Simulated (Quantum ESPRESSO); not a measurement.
## CrAuS2 under changes of volume

One of the cells (19.299 Å³/atom); the others are scaled copies at fixed shape and fractional positions:

```
Au Cr S
1.0
     1.77062    1.02227    7.10803
    -1.77062    1.02227    7.10803
     0.00000   -2.04454    7.10803
Au Cr S
1 1 2
Direct
  0.00000 0.00000 0.00000
  0.50000 0.50000 0.50000
  0.10768 0.10768 0.10768
  0.89232 0.89232 0.89232
```

The cell comes from a database or a generator and needn't be the stable form of this composition.

| Property | Result |
| --- | --- |
| Program | Quantum ESPRESSO 7.5 |
| Functional | LDA |
| Potentials or basis | GBRV 1.5 LDA |
| Cutoff | 612 eV |
| Density cutoff | 4898 eV |
| k mesh | 6 × 6 × 6 |
| Occupations | fermi-dirac, width 0.05 eV |
| Spin | collinear spin, ferromagnetic start |
| Starting moments | [0.0, 3.0, 0.0, 0.0] μB |

```tsv
volume (Å³/atom)	energy over the lowest point (meV/atom)	pressure (GPa)	moment (μB per cell)	gap on the mesh (eV)
18.141	0.00	-0.7	2.98	0.09
18.527	4.11	-2.9	2.99	0.16
18.913	13.37	-4.9	3.00	0.23
19.299	27.19	-6.7	3.00	0.29
19.685	45.06	-8.2	3.00	0.34
20.071	66.48	-9.6	3.00	0.39
20.457	?	?	?	?
```

Q: What does the run at 20.457 Å³/atom give?

A: Energy over the lowest point 91.05 meV/atom; pressure -10.8 GPa; moment 3.00 μB per cell; gap on the mesh 0.44 eV.

Worked out: A Birch-Murnaghan fit of order 3 (a polynomial in V^(-2/3)) to the other rows has its minimum at 18.06 Å³/atom, just outside them, with B0 = V·E''(V) = 116 GPa and B' = 4.7 at fixed shape and positions, which overstates the stiffness. It gives 91.06 meV/atom at 20.457 Å³/atom, against the run's 91.05, and -dE/dV = -10.8 GPa, against -10.8. 

Energies are extrapolated to zero smearing.

Caveats: spin-orbit coupling is left out, which moves the levels of the heavy elements; a cell with one magnetic atom can't hold antiferromagnetic order, which such compounds often take.

A mesh can miss the band edges.

Cost: 7 timed runs behind this (LDA single point; inputs of 4 atoms) took 2.4 to 4.6 min of wall time each (median 2.7 min), on 2 MPI ranks of Intel Xeon 6975P-C (Granite Rapids). Launch command: `OMP_NUM_THREADS=1 mpirun -n 2 pw.x -nk 2 -in pw.in > pw.out`. The hosts were shared, so the times are rough.
